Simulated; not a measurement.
# BeBH (singlet): correlated methods under varied settings at distance B1–Be2 = 5.507 Å

Aim: run BeBH (singlet) at one geometry under a spread of methods and options, and see what each costs and gives.

Computed with an electronic-structure code, Gaussian basis. Level: the settings change from run to run.

52 further runs of the same task are left out: 33 for a known fault of the program, 13 that didn't finish, 6 set aside as unsound or not needed. Runs told in other sessions of the task aren't counted.

### Step 1. The system

The geometry derives from a PBE0/def2-TZVP stationary point (not a proven minimum). One bond is set to the value named and the two fragments are kept rigid.

3 atoms, charge 0, spin multiplicity 1.

Atoms are counted from 1 here; the program's logs count them from 0.

Bond lengths: Be2–H3 1.345 Å.

### Step 2. MP2 on RHF/cc-pVDZ

in.yaml

```yaml
crystal:
  periodic: [false, false, false]
  atoms:
    - {symbol: B, position_ang: [0.000000, 0.000000, 4.119560]}
    - {symbol: Be, position_ang: [0.000000, 0.000000, -1.387440]}
    - {symbol: H, position_ang: [0.000000, 0.000000, -2.732119]}
basis:
  gaussian: {orbitals: cc-pVDZ}
magnetization: {spin_polarized: false}
correlation: {method: mp2, electrons: outside_noble_gas}
output: {forces: true}
```

Command:

```sh
dft run in.yaml --threads 1 --pin off --events-out ev --progress --plain --max-ram 2393MiB
```

Log:

```text
Functional definition: HF
  name "HF"
  cite "Fock, Z. Phys. 61, 126 (1930) doi:10.1007/BF01340294"
  parent pbe
  exchange = exact_x
  correlation = 0
307 factors; integrals over basis functions are off by at most 9.0e-4 eV
mean field evaluation 1: about -1072.6870 eV, gradient 1.2e1 eV
mean field evaluation 2: about -1072.7253 eV, gradient 1.2e1 eV
mean field evaluation 4: about -1070.5650 eV, gradient 1.5e1 eV
mean field evaluation 8: about -1076.2760 eV, gradient 6.3e-1 eV
mean field evaluation 16: about -1075.3840 eV, gradient 2.6e-1 eV
mean field evaluation 32: about -1075.3026 eV, gradient 4.5e0 eV
mean field evaluation 64: about -1076.2808 eV, gradient 6.3e-2 eV
mean field -1076.28100440 eV, -39.5525973824 hartree, gradient 2.6e-6 eV, S^2 0.000000; 5 other end points of the search recorded, 0 dependent functions left out; unrestricted orbitals would lower it
unrestricted determinant -1079.74553903 eV, -39.6799166814 hartree, S^2 1.0095
2 core orbitals not correlated: weight in the atoms' cores, before any rotation towards them, 1.000 or more for the frozen orbitals, at most 0.000 for the correlated occupied ones
reference -1076.28100440 eV, -39.5525973824 hartree; 3, 3 occupied and 28, 28 virtual orbitals, 307 factors
second order -3.96013388 eV of doubles, -0.00000000 eV of singles
the calculation of the forces begins
mean field evaluation 96: about -1076.2810 eV, gradient 2.6e-6 eV
Total energy: -1080.24113828 eV, -39.6981296182 hartree
Atom 0 at     0.000000     0.000000     4.119560 Å, force     0.000000     0.000000     0.209399 eV/Å
Atom 1 at     0.000000     0.000000    -1.387440 Å, force    -0.000000    -0.000000    -0.016732 eV/Å
Atom 2 at     0.000000     0.000000    -2.732119 Å, force    -0.000000     0.000000    -0.192667 eV/Å
Dipole moment:     0.000000     0.000000    -0.044612 e Å
```

Run time: 0.33 s. Hardware: 1 thread of Intel Xeon at 2.60GHz, shared host.

### Step 3. CCSD on RHF/cc-pVDZ

Edit in.yaml of step 2 so:

```diff
@@ -9,3 +9,2 @@
 magnetization: {spin_polarized: false}
-correlation: {method: mp2, electrons: outside_noble_gas}
-output: {forces: true}
+correlation: {method: ccsd, electrons: all}
```

Same command.

Log:

```text
Functional definition: HF
  name "HF"
  cite "Fock, Z. Phys. 61, 126 (1930) doi:10.1007/BF01340294"
  parent pbe
  exchange = exact_x
  correlation = 0
307 factors; integrals over basis functions are off by at most 9.0e-4 eV
mean field evaluation 1: about -1072.6870 eV, gradient 1.2e1 eV
mean field evaluation 2: about -1072.7253 eV, gradient 1.2e1 eV
mean field evaluation 4: about -1070.5650 eV, gradient 1.5e1 eV
mean field evaluation 8: about -1076.2760 eV, gradient 6.3e-1 eV
mean field evaluation 16: about -1068.9394 eV, gradient 2.3e1 eV
mean field evaluation 32: about -1075.3827 eV, gradient 1.9e-3 eV
mean field evaluation 64: about -1074.8037 eV, gradient 9.9e0 eV
mean field evaluation 96: about -1072.5522 eV, gradient 1.9e0 eV
mean field evaluation 128: about -1071.9198 eV, gradient 2.6e-1 eV
mean field -1076.28100440 eV, -39.5525973824 hartree, gradient 2.6e-6 eV, S^2 0.000000; 6 other end points of the search recorded, 0 dependent functions left out; unrestricted orbitals would lower it
mean field evaluation 160: about -1079.7347 eV, gradient 2.5e-1 eV
mean field evaluation 192: about -1076.2810 eV, gradient 3.4e-4 eV
mean field evaluation 224: about -1079.7345 eV, gradient 1.1e-1 eV
mean field evaluation 256: about -1078.5684 eV, gradient 5.8e0 eV
mean field evaluation 288: about -1079.6544 eV, gradient 3.0e0 eV
mean field evaluation 320: about -1079.6915 eV, gradient 6.5e-1 eV
mean field evaluation 352: about -1077.0246 eV, gradient 1.7e0 eV
mean field evaluation 384: about -1075.9712 eV, gradient 9.9e-1 eV
determinant -1076.28100440 eV, -39.5525973824 hartree, with singles and doubles -1081.41154195 eV, -39.7411411596 hartree
determinant -1075.38269927 eV, -39.5195852777 hartree, with singles and doubles -1081.07444900 eV, -39.7287532221 hartree
determinant -1076.28100440 eV, -39.5525973824 hartree, with singles and doubles -1082.03840857 eV, -39.7641780830 hartree
determinant -1075.38269927 eV, -39.5195852777 hartree, with singles and doubles -1081.98615928 eV, -39.7622579571 hartree
unrestricted determinant -1079.74553904 eV, -39.6799166819 hartree, S^2 1.0095
reference -1076.28100440 eV, -39.5525973824 hartree; 5, 5 occupied and 28, 28 virtual orbitals, 307 factors
second order -4.01094360 eV of doubles, -0.00000000 eV of singles
cycle   1  -3.53399820 eV  change    -1.1e0 eV  update   1.6e-1
cycle   2  -4.18876160 eV  change   -6.5e-1 eV  update   1.3e-1
cycle   3  -4.61515782 eV  change   -4.3e-1 eV  update   1.0e-1
cycle   4  -4.91372794 eV  change   -3.0e-1 eV  update   8.4e-2
cycle   5  -5.13053764 eV  change   -2.2e-1 eV  update   6.7e-2
cycle   6  -5.29066896 eV  change   -1.6e-1 eV  update   5.2e-2
cycle   7  -5.81559876 eV  change   -5.2e-1 eV  update   4.1e-2
cycle   8  -5.71964392 eV  change    9.6e-2 eV  update   5.5e-3
cycle   9  -5.73125326 eV  change   -1.2e-2 eV  update   4.8e-3
cycle  10  -5.75308391 eV  change   -2.2e-2 eV  update   3.2e-3
cycle  11  -5.75832576 eV  change   -5.2e-3 eV  update   7.2e-4
cycle  12  -5.75774132 eV  change    5.8e-4 eV  update   1.2e-4
cycle  13  -5.75747082 eV  change    2.7e-4 eV  update   5.1e-5
cycle  14  -5.75733206 eV  change    1.4e-4 eV  update   2.0e-5
cycle  15  -5.75743426 eV  change   -1.0e-4 eV  update   1.4e-5
cycle  16  -5.75740366 eV  change    3.1e-5 eV  update   7.2e-6
cycle  17  -5.75740646 eV  change   -2.8e-6 eV  update   3.2e-6
cycle  18  -5.75740616 eV  change    2.9e-7 eV  update   1.9e-6
WARN: these amplitudes may be one of several solutions (largest doubles amplitude 0.83, level shift 6.57 eV)
Total energy: -1082.03841057 eV, -39.7641781564 hartree
```

Wall time 1.3 s (1 thread of Intel Xeon at 2.60GHz, shared host).

From the report: correlation -5.7574 eV; T1 0.059; largest double amplitude 0.83. The report flags that the cluster equations may have other roots.

### Step 4. HF/pcseg-2

Edit in.yaml of step 3 so:

```diff
@@ -7,4 +7,6 @@
 basis:
-  gaussian: {orbitals: cc-pVDZ}
+  gaussian: {orbitals: pcseg-2}
 magnetization: {spin_polarized: false}
-correlation: {method: ccsd, electrons: all}
+hamiltonian: {xc: hf}
+scf: {lower_state_search: off}
+output: {orbitals: {seedname: orbitals}}
```

Launched as before.

Log:

```text
Functional definition: HF
  name "HF"
  cite "Fock, Z. Phys. 61, 126 (1930) doi:10.1007/BF01340294"
  parent pbe
  exchange = exact_x
  correlation = 0
these checks for a lower state are left out or cut short: stability, starts, cluster_reference, orbital_swaps, neighbouring_geometries, increment
435 factors; their error is unknown
mean field evaluation 1: about -1072.9638 eV, gradient 1.2e1 eV
mean field evaluation 2: about -1069.7990 eV, gradient 2.4e1 eV
mean field evaluation 4: about -1076.2515 eV, gradient 4.3e0 eV
mean field evaluation 8: about -1076.4187 eV, gradient 1.8e-1 eV
mean field -1076.41260094 eV, -39.5574334658 hartree, gradient 1.1e-6 eV, S^2 0.000000; 0 other end points of the search recorded, 0 dependent functions left out
reference -1076.41260094 eV, -39.5574334658 hartree; 5, 5 occupied and 54, 54 virtual orbitals, 435 factors
Total energy: -1076.41260094 eV, -39.5574334658 hartree
Checks for a lower state left out: stability, starts, cluster_reference, orbital_swaps, neighbouring_geometries, increment
```

Wall time 0.12 s (1 thread of Intel Xeon at 2.60GHz, shared host).

### Step 5. HF/aug-cc-pVDZ

Edit in.yaml of step 4 so:

```diff
@@ -7,6 +7,5 @@
 basis:
-  gaussian: {orbitals: pcseg-2}
-magnetization: {spin_polarized: false}
+  gaussian: {orbitals: aug-cc-pVDZ}
+magnetization: {spin_polarized: true, initial_magnetization: 0}
 hamiltonian: {xc: hf}
-scf: {lower_state_search: off}
 output: {orbitals: {seedname: orbitals}}
```

The command is unchanged.

Log:

```text
Functional definition: HF
  name "HF"
  cite "Fock, Z. Phys. 61, 126 (1930) doi:10.1007/BF01340294"
  parent pbe
  exchange = exact_x
  correlation = 0
542 factors; their error is unknown
mean field evaluation 1: about -1073.1366 eV, gradient 8.2e0 eV
mean field evaluation 2: about -1070.0407 eV, gradient 1.6e1 eV
mean field evaluation 4: about -1076.3066 eV, gradient 2.9e0 eV
mean field evaluation 8: about -1076.4630 eV, gradient 8.7e-2 eV
mean field evaluation 16: about -1076.9868 eV, gradient 3.4e0 eV
mean field evaluation 32: about -1079.7825 eV, gradient 2.1e-5 eV
mean field evaluation 64: about -1079.7859 eV, gradient 1.6e-3 eV
mean field evaluation 96: about -1079.4723 eV, gradient 1.9e0 eV
mean field evaluation 128: about -1079.7990 eV, gradient 6.2e-3 eV
mean field evaluation 160: about -1079.7458 eV, gradient 1.1e0 eV
mean field evaluation 192: about -1076.4521 eV, gradient 9.6e-2 eV
mean field -1079.78249819 eV, -39.6812749057 hartree, gradient 8.0e-6 eV, S^2 1.012635; 7 other end points of the search recorded, 0 dependent functions left out
reference -1079.78249819 eV, -39.6812749057 hartree; 5, 5 occupied and 50, 50 virtual orbitals, 542 factors
Total energy: -1079.78249819 eV, -39.6812749057 hartree
```

Wall time 1.1 s (1 thread of Intel Xeon at 2.60GHz, shared host).

From the report: ⟨S²⟩ of the determinant 1.013 (pure singlet: 0.00). The determinant of HF (⟨S²⟩ 1.01) is far from a pure spin state, so its energy mixes those of several spin states; that is harmless only where they are near-degenerate.

### Step 6. CASCI(4,4)/cc-pVDZ

in.yaml

```yaml
crystal:
  periodic: [false, false, false]
  atoms:
    - {symbol: B, position_ang: [0.000000, 0.000000, 4.119560]}
    - {symbol: Be, position_ang: [0.000000, 0.000000, -1.387440]}
    - {symbol: H, position_ang: [0.000000, 0.000000, -2.732119]}
basis:
  gaussian: {orbitals: cc-pVDZ}
correlation: {active_space: {window: {electrons: 4, orbitals: 4}, fixed_orbitals: true, states: [{multiplicity: 1, weights: [1, 1]}, {multiplicity: 3, weights: [1]}]}}
scf: {lower_state_search: full}
```

Launched as before.

Log:

```text
Functional definition: HF
  name "HF"
  cite "Fock, Z. Phys. 61, 126 (1930) doi:10.1007/BF01340294"
  parent pbe
  exchange = exact_x
  correlation = 0
553 factors; integrals over basis functions are off by at most 1.6e-7 eV
mean field evaluation 1: about -1072.6865 eV, gradient 1.2e1 eV
mean field evaluation 2: about -1072.7253 eV, gradient 1.2e1 eV
mean field evaluation 4: about -1070.5643 eV, gradient 1.5e1 eV
mean field evaluation 8: about -1076.2759 eV, gradient 6.4e-1 eV
mean field evaluation 16: about -1075.3843 eV, gradient 2.6e-1 eV
mean field evaluation 32: about -1075.3027 eV, gradient 4.5e0 eV
mean field evaluation 64: about -1076.2808 eV, gradient 6.3e-2 eV
mean field -1076.28095651 eV, -39.5525956222 hartree, gradient 2.3e-6 eV, S^2 0.000000; 5 other end points of the search recorded, 0 dependent functions left out
reference -1076.28095651 eV, -39.5525956222 hartree; 5, 5 occupied and 28, 28 virtual orbitals, 553 factors
state -1079.23851161 eV, -39.6612837674 hartree
state -1079.02273979 eV, -39.6533542995 hartree
state -1079.23994100 eV, -39.6613362967 hartree
WARN: the results are in doubt because the space or a class takes a part of the degenerate orbitals at 0.5849 eV
Total energy: -1079.16706413 eV, -39.6586581212 hartree
In doubt: the space or a class takes a part of the degenerate orbitals at 0.5849 eV
```

Run time: 0.27 s. Hardware: 1 thread of Intel Xeon at 2.60GHz, shared host.

From the report: 18 determinants; active occupations (of the averaged states) 2.00, 1.01, 0.66, 0.33. Mind the lines of doubt at the end of the log.

[end of part 1 of 2]
